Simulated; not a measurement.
**C2H6SiTe: one molecule under many settings**

How do the results and run time of C2H6SiTe respond when the settings are drawn wide?

Method: the settings change from run to run; program: unnamed code, Gaussian basis.

### 1 The geometry

An earlier PBE0-D4 in a triple-zeta def2 set relaxation fixed the geometry. Te takes a core potential in def2 sets; no spin-orbit term is included.

SMILES `C=C([SiH3])[TeH]`, 10 atoms, charge 0, spin multiplicity 1.

Atoms are counted from 1 here; the program's logs count them from 0.

Bond lengths: C1–C2 1.332 Å, C1–H5 1.087 Å, C1–H6 1.087 Å, C2–Si3 1.862 Å, C2–Te4 2.108 Å, Si3–H7 1.486 Å, Si3–H8 1.487 Å, Si3–H9 1.488 Å, Te4–H10 1.659 Å. Angles: C2–C1–H5 123.5°, C2–C1–H6 120.5°, H5–C1–H6 115.9°, C1–C2–Si3 122.6°, C1–C2–Te4 120.0°, Si3–C2–Te4 117.3°, C2–Si3–H7 110.3°, C2–Si3–H8 109.7°, C2–Si3–H9 109.0°, H7–Si3–H8 108.3°, H7–Si3–H9 110.0°, H8–Si3–H9 109.7°, C2–Te4–H10 93.4°.

Geometry (Å):

```xyz
10

C    -0.6477    1.4751    0.5448
C     0.0337    0.5370   -0.1104
Si    0.0345   -1.2507    0.4100
Te    1.2740    1.0729   -1.7288
H    -0.6550    2.5232    0.2571
H    -1.2401    1.2178    1.4193
H     1.3947   -1.6597    0.8452
H    -0.3641   -2.1062   -0.7389
H    -0.9318   -1.4295    1.5272
H     1.1851   -0.4310   -2.4224
```

### 2 wB97/def2-TZVPP

This run has charge +1, multiplicity 2, restricted open-shell orbitals, high accuracy.

in.yaml reads:

```yaml
crystal:
  periodic: [false, false, false]
  atoms:
    - {symbol: C, position_ang: [-0.647719, 1.475058, 0.544784]}
    - {symbol: C, position_ang: [0.033661, 0.537043, -0.110394]}
    - {symbol: Si, position_ang: [0.034463, -1.250703, 0.410002]}
    - {symbol: Te, position_ang: [1.274039, 1.072881, -1.728823]}
    - {symbol: H, position_ang: [-0.655020, 2.523177, 0.257082]}
    - {symbol: H, position_ang: [-1.240145, 1.217833, 1.419341]}
    - {symbol: H, position_ang: [1.394670, -1.659699, 0.845223]}
    - {symbol: H, position_ang: [-0.364098, -2.106244, -0.738944]}
    - {symbol: H, position_ang: [-0.931805, -1.429452, 1.527168]}
    - {symbol: H, position_ang: [1.185054, -0.430992, -2.422439]}
basis:
  gaussian: {orbitals: def2-TZVPP}
total_charge: 1
magnetization: {spin_polarized: false, initial_magnetization: 1}
hamiltonian: {xc: {name: wB97}}
accuracy: high
```

Launch:

```console
dft run in.yaml --threads 4 --pin off --events-out ev --progress --plain --max-ram 10444MiB
```

Standard output:

```text
Functional definition: wB97
  name "wB97"
  cite "Chai & Head-Gordon, J. Chem. Phys. 128, 084106 (2008) doi:10.1063/1.2834918"
  cite "Becke, J. Chem. Phys. 107, 8554 (1997) doi:10.1063/1.475007"
  parameter omega = 0.4/bohr
  parameter cx1 = 1.13116
  parameter cx2 = -2.74915
  parameter cx3 = 12.0900
  parameter cx4 = -5.71642
  parameter css1 = -2.55352
  parameter css2 = 11.8926
  parameter css3 = -26.9452
  parameter css4 = 17.0927
  parameter cos1 = 3.99051
  parameter cos2 = -17.0066
  parameter cos3 = 1.07292
  parameter cos4 = 8.88211
  # The coefficients of nought are those of the uniform gas.
  exchange = spin_sum(e_x_unif_sr(omega)*poly(b97_u_x, 1, cx1, cx2, cx3, cx4)) + exact_x_lr(omega)
  correlation = spin_sum(e_c_pw_same_spin*poly(b97_u_same, 1, css1, css2, css3, css4))
      + integral(e_c_pw_opposite_spin*poly(b97_u_opposite, 1, cos1, cos2, cos3, cos4))
4380 factors; integrals over basis functions are off by at most 3.9e-8 eV
842 factors; integrals over basis functions are off by at most 2.1e-9 eV
mean field evaluation 1: about -17325.2029 eV, gradient 5.7e1 eV
mean field evaluation 2: about -17325.2094 eV, gradient 5.7e1 eV
mean field evaluation 4: about -17334.5433 eV, gradient 9.8e0 eV
mean field evaluation 8: about -17334.8221 eV, gradient 1.2e0 eV
mean field evaluation 16: about -17334.8347 eV, gradient 2.6e-3 eV
mean field evaluation 32: about -17334.8347 eV, gradient 5.7e-8 eV
mean field -17334.83471656 eV, -637.0434258605 hartree, gradient 5.7e-8 eV, S^2 0.750000; 0 other end points of the search recorded, 0 dependent functions left out
reference -17334.83471550 eV, -637.0434258218 hartree; 28, 27 occupied and 210, 211 virtual orbitals, 4380 factors
Total energy: -17334.83471550 eV, -637.0434258218 hartree
```

It took 44 s on 4 threads of Arm Neoverse V2, shared host; peak memory 2.4 GiB.

### 3 r2SCAN50/def2-SVP

Options: atoms shaken by 0.03 Å, finite nuclei, D4 dispersion.

in.yaml reads:

```yaml
crystal:
  periodic: [false, false, false]
  atoms:
    - {symbol: C, position_ang: [-0.643708, 1.479197, 0.524184]}
    - {symbol: C, position_ang: [0.040685, 0.576172, -0.135278]}
    - {symbol: Si, position_ang: [0.028175, -1.221567, 0.456969]}
    - {symbol: Te, position_ang: [1.309669, 1.029587, -1.708002]}
    - {symbol: H, position_ang: [-0.695283, 2.495116, 0.280141]}
    - {symbol: H, position_ang: [-1.265899, 1.193796, 1.505275]}
    - {symbol: H, position_ang: [1.370975, -1.690973, 0.862102]}
    - {symbol: H, position_ang: [-0.367667, -2.119039, -0.775834]}
    - {symbol: H, position_ang: [-0.952807, -1.434865, 1.518443]}
    - {symbol: H, position_ang: [1.213525, -0.438353, -2.420517]}
basis:
  gaussian: {orbitals: def2-SVP, nuclear_model: gaussian}
hamiltonian: {xc: {name: r2SCAN50}, dispersion: d4}
output: {forces: true}
```

The command is unchanged.

Standard output:

```text
Functional definition: r2SCAN50
  name "r2SCAN50"
  cite "Bursch, Neugebauer, Ehlert & Grimme, J. Chem. Phys. 156, 134105 (2022) doi:10.1063/5.0086040"
  cite "Furness, Kaplan, Ning, Perdew & Sun, J. Phys. Chem. Lett. 11, 8208 (2020) doi:10.1021/acs.jpclett.0c02405"
  cite "Furness, Kaplan, Ning, Perdew & Sun, J. Phys. Chem. Lett. 11, 9248 (2020) doi:10.1021/acs.jpclett.0c03077"
  parent r2scan
  parameter a = 0.5
  parameter k0 = 0.174
  parameter k1 = 0.065
  parameter a1 = 4.9479
  exchange = (1 - a)*r2scan_x(k0 = k0, k1 = k1, a1 = a1) + a*exact_x
  correlation = r2scan_c
1101 factors; integrals over basis functions are off by at most 1.4e-3 eV
mean field evaluation 1: about -17332.3191 eV, gradient 3.3e1 eV
mean field evaluation 2: about -17332.2501 eV, gradient 3.3e1 eV
mean field evaluation 4: about -17335.3060 eV, gradient 1.6e0 eV
mean field evaluation 8: about -17335.5506 eV, gradient 1.3e-1 eV
mean field evaluation 16: about -17335.5507 eV, gradient 6.8e-5 eV
mean field -17335.55068272 eV, -637.0697371316 hartree, gradient 6.8e-5 eV, S^2 0.000000; 0 other end points of the search recorded, 0 dependent functions left out
the calculation of the forces begins
reference -17335.55068867 eV, -637.0697373504 hartree; 28, 28 occupied and 74, 74 virtual orbitals, 1101 factors
Total energy: -17335.63832620 eV, -637.0729579702 hartree
Atom 0 at    -0.643708     1.479197     0.524184 Å, force    -1.978157    -1.237494     3.262649 eV/Å
Atom 1 at     0.040685     0.576172    -0.135278 Å, force     0.216521    -1.772406     0.409855 eV/Å
Atom 2 at     0.028175    -1.221567     0.456969 Å, force    -0.097362    -0.582022    -1.855627 eV/Å
Atom 3 at     1.309669     1.029587    -1.708002 Å, force     0.393539     0.630998    -0.403979 eV/Å
Atom 4 at    -0.695283     2.495116     0.280141 Å, force    -0.015436     1.665934    -0.484731 eV/Å
Atom 5 at    -1.265899     1.193796     1.505275 Å, force     1.483096     0.580349    -2.436346 eV/Å
Atom 6 at     1.370975    -1.690973     0.862102 Å, force     0.038851     0.122204     0.103622 eV/Å
Atom 7 at    -0.367667    -2.119039    -0.775834 Å, force     0.300661     0.781610     1.097259 eV/Å
Atom 8 at    -0.952807    -1.434865     1.518443 Å, force    -0.231724     0.073597     0.326809 eV/Å
Atom 9 at     1.213525    -0.438353    -2.420517 Å, force    -0.109989    -0.262770    -0.019510 eV/Å
Dipole moment:    -0.070652     0.060894     0.122385 e Å
```

It took 2.3 s on 4 threads of Arm Neoverse V2, shared host.

Largest force 4.011 eV/Å, dipole 0.74 D.

### 4 PBEsol/def2-TZVP

Options: atoms shaken by 0.08 Å.

in.yaml reads:

```yaml
crystal:
  periodic: [false, false, false]
  atoms:
    - {symbol: C, position_ang: [-0.519818, 1.377937, 0.629789]}
    - {symbol: C, position_ang: [-0.110494, 0.564749, -0.189141]}
    - {symbol: Si, position_ang: [0.079675, -1.294407, 0.313424]}
    - {symbol: Te, position_ang: [1.174045, 0.992695, -1.651264]}
    - {symbol: H, position_ang: [-0.736803, 2.624418, 0.218175]}
    - {symbol: H, position_ang: [-1.156685, 1.234969, 1.347531]}
    - {symbol: H, position_ang: [1.340933, -1.692843, 0.822749]}
    - {symbol: H, position_ang: [-0.380560, -2.082764, -0.645881]}
    - {symbol: H, position_ang: [-0.944040, -1.494590, 1.404055]}
    - {symbol: H, position_ang: [1.289443, -0.430625, -2.503382]}
basis:
  gaussian: {orbitals: def2-TZVP}
hamiltonian: {xc: {name: PBEsol}}
```

Launched as before.

Standard output:

```text
Functional definition: PBEsol
  name "PBEsol"
  cite "Perdew et al., Phys. Rev. Lett. 100, 136406 (2008) doi:10.1103/PhysRevLett.100.136406"
  cite "Perdew, Burke & Ernzerhof, Phys. Rev. Lett. 77, 3865 (1996) doi:10.1103/PhysRevLett.77.3865"
  parent pbesol
  exchange = pbesol_x
  correlation = pbesol_c
1262 factors; their error is unknown
mean field evaluation 1: about -17270.9507 eV, gradient 1.1e2 eV
mean field evaluation 2: about -16952.2294 eV, gradient 2.7e2 eV
mean field evaluation 4: about -17299.8599 eV, gradient 2.7e1 eV
mean field evaluation 8: about -17301.5653 eV, gradient 5.1e-1 eV
mean field evaluation 16: about -17301.4258 eV, gradient 2.5e-4 eV
mean field -17301.42577461 eV, -635.8156698894 hartree, gradient 2.4e-5 eV, S^2 0.000000; 0 other end points of the search recorded, 0 dependent functions left out
reference -17301.42582029 eV, -635.8156715681 hartree; 28, 28 occupied and 157, 157 virtual orbitals, 1262 factors
Total energy: -17301.42582029 eV, -635.8156715681 hartree
```

Run time: 1.2 s. Hardware: 4 threads of Arm Neoverse V2, shared host.

### 5 PBE/def2-TZVP

Set apart from the defaults: charge -1, multiplicity 2, atoms shaken by 0.15 Å, a grid of angular degree 47.

in.yaml reads:

```yaml
crystal:
  periodic: [false, false, false]
  atoms:
    - {symbol: C, position_ang: [-0.591520, 1.494481, 0.761622]}
    - {symbol: C, position_ang: [-0.052985, 0.513672, -0.023609]}
    - {symbol: Si, position_ang: [0.246610, -1.097957, 0.447282]}
    - {symbol: Te, position_ang: [1.159239, 1.178608, -2.039647]}
    - {symbol: H, position_ang: [-0.439681, 2.484259, 0.323087]}
    - {symbol: H, position_ang: [-1.231209, 1.313313, 1.425822]}
    - {symbol: H, position_ang: [1.477289, -1.660883, 0.694412]}
    - {symbol: H, position_ang: [-0.315670, -2.239879, -0.506676]}
    - {symbol: H, position_ang: [-0.797359, -1.448886, 1.530961]}
    - {symbol: H, position_ang: [1.536483, -0.503507, -2.372843]}
basis:
  gaussian: {orbitals: def2-TZVP, final_grid: {core_spheres: 20, valence_spheres: 16, degree: 47}}
total_charge: -1
magnetization: {spin_polarized: true, initial_magnetization: 1}
hamiltonian: {xc: {name: PBE}}
output: {forces: true}
```

The command is unchanged.

Standard output:

```text
Functional definition: PBE
  name "PBE"
  cite "Perdew, Burke & Ernzerhof, Phys. Rev. Lett. 77, 3865 (1996) doi:10.1103/PhysRevLett.77.3865"
  parent pbe
  parameter kappa = 0.804
  parameter beta = 0.06672455060314922
  exchange = pbe_x(kappa = kappa, mu = beta*pi^2/3)
  correlation = pbe_c(beta = beta)
1262 factors; their error is unknown
mean field evaluation 1: about -17317.5670 eV, gradient 5.3e1 eV
mean field evaluation 2: about -17119.0139 eV, gradient 1.5e2 eV
mean field evaluation 4: about -17327.0932 eV, gradient 3.5e1 eV
mean field evaluation 8: about -17333.9081 eV, gradient 3.7e-1 eV
mean field evaluation 16: about -17333.7667 eV, gradient 7.4e-3 eV
mean field evaluation 32: about -17333.7667 eV, gradient 7.2e-6 eV
mean field -17333.76673670 eV, -637.0041783247 hartree, gradient 7.2e-6 eV, S^2 0.754370; 5 other end points of the search recorded, 0 dependent functions left out
the calculation of the forces begins
reference -17333.76678191 eV, -637.0041799861 hartree; 29, 28 occupied and 156, 157 virtual orbitals, 1262 factors
Total energy: -17333.76678191 eV, -637.0041799861 hartree
Atom 0 at    -0.591520     1.494481     0.761622 Å, force     5.551847     0.255542    -7.556552 eV/Å
Atom 1 at    -0.052985     0.513672    -0.023609 Å, force     0.249794     2.837035     0.436291 eV/Å
Atom 2 at     0.246610    -1.097957     0.447282 Å, force    -4.119872    -3.373115    -0.210099 eV/Å
Atom 3 at     1.159239     1.178608    -2.039647 Å, force     0.487245    -0.026901    -0.905938 eV/Å
Atom 4 at    -0.439681     2.484259     0.323087 Å, force    -0.246131     0.779865     0.404560 eV/Å
Atom 5 at    -1.231209     1.313313     1.425822 Å, force    -5.227144    -1.254924     6.046941 eV/Å
Atom 6 at     1.477289    -1.660883     0.694412 Å, force     2.617478    -0.569745     0.751454 eV/Å
Atom 7 at    -0.315670    -2.239879    -0.506676 Å, force     0.442540     0.805607     0.143944 eV/Å
Atom 8 at    -0.797359    -1.448886     1.530961 Å, force     0.611370    -0.096717     0.385227 eV/Å
Atom 9 at     1.536483    -0.503507    -2.372843 Å, force    -0.367126     0.643353     0.504173 eV/Å
Dipole moment:     0.066418     0.247512     0.075654 e Å
```

It took 8 s on 4 threads of Arm Neoverse V2, shared host.

Largest force 9.380 eV/Å, ⟨S²⟩ 0.754.

### 6 BHLYP/def2-SVP

This run has D3(BJ) dispersion, the search for lower states set to light.

in.yaml reads:

```yaml
crystal:
  periodic: [false, false, false]
  atoms:
    - {symbol: C, position_ang: [-0.647719, 1.475058, 0.544784]}
    - {symbol: C, position_ang: [0.033661, 0.537043, -0.110394]}
    - {symbol: Si, position_ang: [0.034463, -1.250703, 0.410002]}
    - {symbol: Te, position_ang: [1.274039, 1.072881, -1.728823]}
    - {symbol: H, position_ang: [-0.655020, 2.523177, 0.257082]}
    - {symbol: H, position_ang: [-1.240145, 1.217833, 1.419341]}
    - {symbol: H, position_ang: [1.394670, -1.659699, 0.845223]}
    - {symbol: H, position_ang: [-0.364098, -2.106244, -0.738944]}
    - {symbol: H, position_ang: [-0.931805, -1.429452, 1.527168]}
    - {symbol: H, position_ang: [1.185054, -0.430992, -2.422439]}
basis:
  gaussian: {orbitals: def2-SVP}
hamiltonian: {xc: {name: BHLYP}, dispersion: d3bj}
scf: {lower_state_search: light}
```

Launched as before.

Standard output:

```text
Functional definition: BHLYP
  name "BHLYP"
  cite "Becke, J. Chem. Phys. 98, 1372 (1993) doi:10.1063/1.464304"
  cite "Becke, Phys. Rev. A 38, 3098 (1988) doi:10.1103/PhysRevA.38.3098"
  cite "Lee, Yang & Parr, Phys. Rev. B 37, 785 (1988) doi:10.1103/PhysRevB.37.785"
  parameter a = 0.5
  exchange = (1 - a)*b88_x + a*exact_x
  correlation = lyp_c
1097 factors; integrals over basis functions are off by at most 1.6e-3 eV
mean field evaluation 1: about -17330.4106 eV, gradient 3.5e1 eV
mean field evaluation 2: about -17330.0841 eV, gradient 3.7e1 eV
mean field evaluation 4: about -17333.9590 eV, gradient 2.1e0 eV
mean field evaluation 8: about -17334.2103 eV, gradient 1.2e-1 eV
mean field evaluation 16: about -17334.2104 eV, gradient 8.0e-5 eV
mean field -17334.21043882 eV, -637.0204840767 hartree, gradient 7.9e-5 eV, S^2 0.000000; 0 other end points of the search recorded, 0 dependent functions left out
reference -17334.21061727 eV, -637.0204906346 hartree; 28, 28 occupied and 74, 74 virtual orbitals, 1097 factors
Total energy: -17334.64204955 eV, -637.0363454786 hartree
```

It took 1.1 s on 4 threads of Arm Neoverse V2, shared host.

### 7 B97M-V/x2c-TZVPPall

Options: atoms shaken by 0.15 Å.

in.yaml reads:

```yaml
crystal:
  periodic: [false, false, false]
  atoms:
    - {symbol: C, position_ang: [-0.638857, 1.513290, 0.362863]}
    - {symbol: C, position_ang: [-0.123659, 0.465337, -0.170550]}
    - {symbol: Si, position_ang: [0.118984, -1.113038, 0.257389]}
    - {symbol: Te, position_ang: [1.372768, 0.854435, -1.746383]}
    - {symbol: H, position_ang: [-0.629524, 2.510336, 0.227940]}
    - {symbol: H, position_ang: [-1.373539, 1.099195, 1.379161]}
    - {symbol: H, position_ang: [1.246669, -1.641445, 1.042144]}
    - {symbol: H, position_ang: [-0.420883, -1.981400, -0.557569]}
    - {symbol: H, position_ang: [-1.122123, -1.567529, 1.225144]}
    - {symbol: H, position_ang: [1.341422, -0.269108, -2.340554]}
basis:
  gaussian: {orbitals: x2c-TZVPPall}
hamiltonian: {xc: {name: B97M-V}}
```

Launched as before.

Standard output:

```text
Functional definition: B97M-V
  name "B97M-V"
  cite "Mardirossian & Head-Gordon, J. Chem. Phys. 142, 074111 (2015) doi:10.1063/1.4907719"
  cite "Becke, J. Chem. Phys. 107, 8554 (1997) doi:10.1063/1.475007"
  cite "Vydrov & Van Voorhis, J. Chem. Phys. 133, 244103 (2010) doi:10.1063/1.3521275"
  # Of w^i u^j: cxij and so on, Table III.
  parameter cx00 = 1.000
  parameter cx01 = 1.308
  parameter cx02 = 1.901
  parameter cx10 = 0.416
  parameter cx11 = 3.070
  parameter css00 = 1.000
  parameter css02 = -1.855
  parameter css10 = -5.668
  parameter css32 = -20.497
  parameter css42 = -20.364
  parameter cos00 = 1.000
  parameter cos01 = 1.573
  parameter cos03 = -6.298
  parameter cos10 = 2.535
  parameter cos32 = -6.427
  parameter b = 6.0
  parameter c = 0.01
  gx(w, u) = cx00 + cx01*u + cx02*u^2 + (cx10 + cx11*u)*w
  gss(w, u) = css00 + css02*u^2 + css10*w + (css32*w^3 + css42*w^4)*u^2
  gos(w, u) = cos00 + cos01*u + cos03*u^3 + cos10*w + cos32*w^3*u^2
  exchange = spin_sum(e_x_unif_s*gx(b97_w, b97_u_x))
  correlation = spin_sum(e_c_pw_mod_same_spin*gss(b97_w, b97_u_same))
      + integral(e_c_pw_mod_opposite_spin*gos(b97_w_opposite, b97_u_opposite)) + vv10(b, c)
1517 factors; their error is unknown
mean field evaluation 1: about -194871.4747 eV, gradient 9.7e1 eV
mean field evaluation 2: about -194610.1857 eV, gradient 2.5e2 eV
mean field evaluation 4: about -194898.5098 eV, gradient 1.9e1 eV
mean field evaluation 8: about -194899.1614 eV, gradient 2.0e-1 eV
mean field evaluation 16: about -194899.1379 eV, gradient 3.6e-4 eV
mean field -194899.13790990 eV, -7162.4112108085 hartree, gradient 5.3e-5 eV, S^2 0.000000; 0 other end points of the search recorded, 0 dependent functions left out
reference -194899.13797082 eV, -7162.4112130470 hartree; 42, 42 occupied and 206, 206 virtual orbitals, 1517 factors
Total energy: -194899.13797082 eV, -7162.4112130470 hartree
Relativity: scalar
```

Run time: 11 s. Hardware: 4 threads of Arm Neoverse V2, shared host.

### 8 SPW92/def2-SVPD

in.yaml reads:

```yaml
crystal:
  periodic: [false, false, false]
  atoms:
    - {symbol: C, position_ang: [-0.647719, 1.475058, 0.544784]}
    - {symbol: C, position_ang: [0.033661, 0.537043, -0.110394]}
    - {symbol: Si, position_ang: [0.034463, -1.250703, 0.410002]}
    - {symbol: Te, position_ang: [1.274039, 1.072881, -1.728823]}
    - {symbol: H, position_ang: [-0.655020, 2.523177, 0.257082]}
    - {symbol: H, position_ang: [-1.240145, 1.217833, 1.419341]}
    - {symbol: H, position_ang: [1.394670, -1.659699, 0.845223]}
    - {symbol: H, position_ang: [-0.364098, -2.106244, -0.738944]}
    - {symbol: H, position_ang: [-0.931805, -1.429452, 1.527168]}
    - {symbol: H, position_ang: [1.185054, -0.430992, -2.422439]}
basis:
  gaussian: {orbitals: def2-SVPD}
hamiltonian: {xc: {name: SPW92}}
```

Launched as before.

Standard output:

```text
Functional definition: SPW92
  name "SPW92"
  cite "Dirac, Proc. Camb. Phil. Soc. 26, 376 (1930) doi:10.1017/S0305004100016108"
  cite "Slater, Phys. Rev. 81, 385 (1951) doi:10.1103/PhysRev.81.385"
  cite "Perdew & Wang, Phys. Rev. B 45, 13244 (1992) doi:10.1103/PhysRevB.45.13244"
  exchange = slater_x
  correlation = pw_c
1330 factors; their error is unknown
mean field evaluation 1: about -17258.0326 eV, gradient 7.7e1 eV
mean field evaluation 2: about -17072.5385 eV, gradient 2.0e2 eV
mean field evaluation 4: about -17271.5752 eV, gradient 3.2e1 eV
mean field evaluation 8: about -17274.4457 eV, gradient 1.5e-1 eV
mean field evaluation 16: about -17274.4054 eV, gradient 1.5e-4 eV
mean field -17274.40543267 eV, -634.8226906381 hartree, gradient 3.3e-5 eV, S^2 0.000000; 0 other end points of the search recorded, 0 dependent functions left out
reference -17274.40549293 eV, -634.8226928528 hartree; 28, 28 occupied and 119, 119 virtual orbitals, 1330 factors
Total energy: -17274.40549293 eV, -634.8226928528 hartree
```

Run time: 0.75 s. Hardware: 4 threads of Arm Neoverse V2, shared host.

### 9 rPW86-PBE/def2-mTZVPP

Set apart from the defaults: D4 dispersion.

Edit in.yaml of step 8 so:

```diff
@@ -14,3 +14,3 @@
 basis:
-  gaussian: {orbitals: def2-SVPD}
-hamiltonian: {xc: {name: SPW92}}
+  gaussian: {orbitals: def2-mTZVPP}
+hamiltonian: {xc: {name: rPW86-PBE}, dispersion: d4}
```

Same command.

Standard output:

```text
Functional definition: rPW86-PBE
  name "rPW86-PBE"
  cite "Murray, Lee & Langreth, J. Chem. Theory Comput. 5, 2754 (2009) doi:10.1021/ct900365q"
  cite "Perdew, Burke & Ernzerhof, Phys. Rev. Lett. 77, 3865 (1996) doi:10.1103/PhysRevLett.77.3865"
  parent pbe
  exchange = rpw86_x
  correlation = pbe_c
1320 factors; their error is unknown
mean field evaluation 1: about -17329.7821 eV, gradient 1.1e2 eV
mean field evaluation 2: about -16972.5789 eV, gradient 2.5e2 eV
mean field evaluation 4: about -17359.9576 eV, gradient 2.5e1 eV
mean field evaluation 8: about -17362.4170 eV, gradient 3.4e-1 eV
mean field evaluation 16: about -17362.2727 eV, gradient 4.5e-4 eV
mean field -17362.27269969 eV, -638.0517531426 hartree, gradient 5.1e-5 eV, S^2 0.000000; 0 other end points of the search recorded, 0 dependent functions left out
reference -17362.27281698 eV, -638.0517574529 hartree; 28, 28 occupied and 103, 103 virtual orbitals, 1320 factors
Total energy: -17362.58636761 eV, -638.0632802260 hartree
```

Run time: 2.2 s. Hardware: 4 threads of Arm Neoverse V2, shared host.

### 10 All runs side by side

| level | charge | multiplicity | geometry | functions | energy (eV) | time |
| --- | --- | --- | --- | --- | --- | --- |
| wB97/def2-TZVPP | 1 | 2 | relaxed | 238 | -17334.835 | 44 s |
| r2SCAN50/def2-SVP | 0 | 1 | shaken | 102 | -17335.638 | 2.3 s |
| PBEsol/def2-TZVP | 0 | 1 | shaken | 185 | -17301.426 | 1.2 s |
| PBE/def2-TZVP | -1 | 2 | shaken | 185 | -17333.767 | 8 s |
| BHLYP/def2-SVP | 0 | 1 | relaxed | 102 | -17334.642 | 1.1 s |
| B97M-V/x2c-TZVPPall | 0 | 1 | shaken | 248 | -194899.138 | 11 s |
| SPW92/def2-SVPD | 0 | 1 | relaxed | 147 | -17274.405 | 0.75 s |
| rPW86-PBE/def2-mTZVPP | 0 | 1 | relaxed | 131 | -17362.586 | 2.2 s |

### 11 What came out

```
                                         quantity                    value
                                             runs                        8
                                         quickest  SPW92/def2-SVPD, 0.75 s
                                          slowest    wB97/def2-TZVPP, 44 s
spread of total energies, same state and geometry                  88.2 eV
```

What this shows: Run time spans a factor of 59, from SPW92/def2-SVPD to wB97/def2-TZVPP. The jobs differ in tasks and options as well as level. 
